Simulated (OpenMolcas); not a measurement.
# Mo⁴⁺ among point charges: CASSCF and CASPT2 levels and susceptibility, part 2 of 2

Aim: the splitting of the states of Mo⁴⁺ in the field of 6 point charges, its lowest levels with spin-orbit coupling and its magnetic susceptibility.

OpenMolcas 26.06; ANO-RCC-VTZP, DKH2, active space 2 electrons in 5 orbitals (4d), orbitals: per spin and parity. Surroundings: 6 point charges of -1.5 e arranged as an octahedron (Oh), 2.12 Å from the ion. Earlier steps stand in the parts before.

### Step 6. CASPT2: IPEA 0.25, imaginary shift 0.1 (closed shells correlated: 4s 4p)

a.inp

```
>>> COPY JOB001 $Project.JobIph
&CASPT2
Multistate=10 1 2 3 4 5 6 7 8 9 10
NoMult
Frozen=8 6
IPEA=0.25
Imaginary=0.1
MaxIter=60
WThr=0.0 0.3 0.05
PrWF=0.5
NoMix
>>> COPY JOB002 $Project.JobIph
&CASPT2
Multistate=15 1 2 3 4 5 6 7 8 9 10 11 12 13 14 15
NoMult
Frozen=8 6
IPEA=0.25
Imaginary=0.1
MaxIter=60
WThr=0.0 0.3 0.05
PrWF=0.5
NoMix
```

What it wrote:

```text
Orbital specifications:
      -----------------------

      Symmetry species                           1   2
                                                ag  au
      Frozen orbitals                            8   6
      Inactive orbitals                          1   3
      Active orbitals                            5   0
      Secondary orbitals                        22  23
      Deleted orbitals                           0   0
      Number of basis functions                 36  32
Type of calculation                        SS-CASPT2
      Fock operator                              state-specific
      IPEA shift                                 0.25
      Real shift                                 0.00
      Imaginary shift                            0.10
      The input orbitals will be transformed to quasi-canonical
Reference energy:       -4051.5171538421
      E2 (Non-variational):      -0.2647644201
      Shift correction:          -0.0001003410
      E2 (Variational):          -0.2648647611
      Total energy:           -4051.7820186032
      Residual norm:              0.0000000482
      Reference weight:           0.95422
      Contributions to the CASPT2 correlation energy
      Active & Virtual Only:         -0.0052592383
      One Inactive Excited:          -0.0957143218
      Two Inactive Excited:          -0.1637908599
Reference energy:       -4051.5171538421
      E2 (Non-variational):      -0.2646351871
      Shift correction:          -0.0001000324
      E2 (Variational):          -0.2647352196
      Total energy:           -4051.7818890617
      Residual norm:              0.0000009886
      Reference weight:           0.95428
      Contributions to the CASPT2 correlation energy
      Active & Virtual Only:         -0.0052547374
      One Inactive Excited:          -0.0955995097
      Two Inactive Excited:          -0.1637809400
::    CASPT2 Root  1     Total energy:  -4051.78201860
::    CASPT2 Root  2     Total energy:  -4051.78188906
::    CASPT2 Root  3     Total energy:  -4051.78192660
::    CASPT2 Root  4     Total energy:  -4051.75621700
::    CASPT2 Root  5     Total energy:  -4051.75787298
::    CASPT2 Root  6     Total energy:  -4051.75787402
::    CASPT2 Root  7     Total energy:  -4051.72624717
::    CASPT2 Root  8     Total energy:  -4051.71266936
::    CASPT2 Root  9     Total energy:  -4051.71260054
::    CASPT2 Root 10     Total energy:  -4051.71212293
Orbital specifications:
      -----------------------

      Symmetry species                           1   2
                                                ag  au
      Frozen orbitals                            8   6
      Inactive orbitals                          1   3
      Active orbitals                            5   0
      Secondary orbitals                        22  23
      Deleted orbitals                           0   0
      Number of basis functions                 36  32
Type of calculation                        SS-CASPT2
      Fock operator                              state-specific
      IPEA shift                                 0.25
      Real shift                                 0.00
      Imaginary shift                            0.10
      The input orbitals will be transformed to quasi-canonical
Reference energy:       -4051.4602292085
      E2 (Non-variational):      -0.2760238407
      Shift correction:          -0.0001730016
      E2 (Variational):          -0.2761968423
      Total energy:           -4051.7364260508
      Residual norm:              0.0000000849
      Reference weight:           0.94899
      Contributions to the CASPT2 correlation energy
      Active & Virtual Only:         -0.0143708212
      One Inactive Excited:          -0.0938641460
      Two Inactive Excited:          -0.1677888736
Reference energy:       -4051.4602292085
      E2 (Non-variational):      -0.2760161996
      Shift correction:          -0.0001642606
      E2 (Variational):          -0.2761804603
      Total energy:           -4051.7364096688
      Residual norm:              0.0000000963
      Reference weight:           0.94915
      Contributions to the CASPT2 correlation energy
      Active & Virtual Only:         -0.0143441905
      One Inactive Excited:          -0.0938761723
      Two Inactive Excited:          -0.1677958368
::    CASPT2 Root  1     Total energy:  -4051.73642605
::    CASPT2 Root  2     Total energy:  -4051.73640967
::    CASPT2 Root  3     Total energy:  -4051.73647409
::    CASPT2 Root  4     Total energy:  -4051.73325773
::    CASPT2 Root  5     Total energy:  -4051.73324625
::    CASPT2 Root  6     Total energy:  -4051.70079266
::    CASPT2 Root  7     Total energy:  -4051.70072192
::    CASPT2 Root  8     Total energy:  -4051.70111764
::    CASPT2 Root  9     Total energy:  -4051.69607413
::    CASPT2 Root 10     Total energy:  -4051.68864586
::    CASPT2 Root 11     Total energy:  -4051.68998548
::    CASPT2 Root 12     Total energy:  -4051.68998353
::    CASPT2 Root 13     Total energy:  -4051.67113894
::    CASPT2 Root 14     Total energy:  -4051.67113989
::    CASPT2 Root 15     Total energy:  -4051.59014278
```

Time for this run: 2.8 s (1 thread of Arm Neoverse V2, shared host).

SS-CASPT2: lowest energy less the reference's lowest, -0.2648 hartree; reference weights 0.943 to 0.955.

States without spin-orbit coupling:

| state | degeneracy | E (cm-1) | free-ion L (%) |
| --- | --- | --- | --- |
| 3T1 | 3 | 0 | F (98) |
| 3T2 | 3 | 5404 | F (100) |
| 1T2 | 3 | 9988 | D (80) |
| 1E | 2 | 10687 | D (65) |
| 3A2 | 1 | 12224 | F (100) |
| 3T1 | 3 | 15249 | P (98) |
| 1T2 | 3 | 17792 | G (80) |
| 1A1 | 1 | 18846 | G (93) |
| 1T1 | 3 | 20281 | G (100) |
| 1E | 2 | 24319 | G (65) |
| 1A1 | 1 | 42096 | S (93) |

With spin-orbit coupling:

```tsv
E (cm-1)	Degeneracy	Label	2S+1
0	2	E	3
220	3	T2	3
1550	3	T1	3
2290	1	A1	3
5950	3	T2	3
6040	1	A2	3
6810	3	T1	3
6970	2	E	3
11130	3	T2	1
11580	2	E	1
13400	3	T2	3
15300	1	A1	3
15900	3	T1	3
16840	3	T2	3
16960	2	E	3
19120	3	T2	1
20000	1	A1	1
21400	3	T1	1
25520	2	E	1
43330	1	A1	1
```

Powder χT (cm³ K/mol): 0.00 at 2 K, 0.00 at 5 K, 0.00 at 10 K, 0.01 at 20 K, 0.02 at 50 K, 0.06 at 100 K, 0.09 at 150 K, 0.14 at 200 K, 0.18 at 250 K, 0.21 at 300 K.

A ligand-field fit to the states below 45000 cm-1 gives 10Dq = 6700 cm-1, B = 708 cm-1 and C = 2895 cm-1 (C/B = 4.09), with a deviation of 210 cm-1.

### Step 7. The methods side by side

A. CASSCF
B. SS-CASPT2, IPEA 0.25, imaginary shift 0.1 (closed shells correlated: 4s 4p)

| method | ground state | first state of that spin (cm-1) | first gap with spin-orbit (cm-1) | χT at 300 K |
| --- | --- | --- | --- | --- |
| A | 3T1 | 3T2 5539 | 217.0 | 0.22 |
| B | 3T1 | 3T2 5404 | 220.9 | 0.21 |

### Step 8. Results

This closing draws on all 2 parts.

```
                                            quantity                                                                        value
                                              method  SS-CASPT2, IPEA 0.25, imaginary shift 0.1 (closed shells correlated: 4s 4p)
                              spin-free ground state                                              3T1, 3-fold in its orbital part
first state of the same spin within the active space                                                             3T2 at 5400 cm⁻¹
                                        lowest level                                               2-fold E, g = 0.00, 0.00, 0.00
                                          next level                                                                   220.9 cm⁻¹
                                         χT at 300 K                                                               0.21 cm³ K/mol
                           effective moment at 300 K                                                                      1.31 μB
```

Cost by method:

| method | time of its own steps | time with the reference |
| --- | --- | --- |
| A. CASSCF | 4.7 s | 4.7 s |
| B. SS-CASPT2, IPEA 0.25, imaginary shift 0.1, +4s 4p | 2.8 s | 7.5 s |

Times are of one thread on a shared host.

What this shows: The spin-free ground state (3T1) comes to 98 % from free-ion F terms and keeps the highest spin of the shell. χT at 300 K is 0.21, against 1.00 cm³ K/mol for the spin alone, so spin-orbit coupling lowers it. A ligand-field fit to the states below 45000 cm-1 gives 10Dq = 6700 cm-1, B = 708 cm-1 and C = 2895 cm-1 (C/B = 4.09), with a deviation of 210 cm-1. CASPT2 does not keep the components of a term degenerate, and the means are used. The field of point charges can differ much from that of real complexes. Point charges carry no covalency, so the field is a model and not that of real ligands.
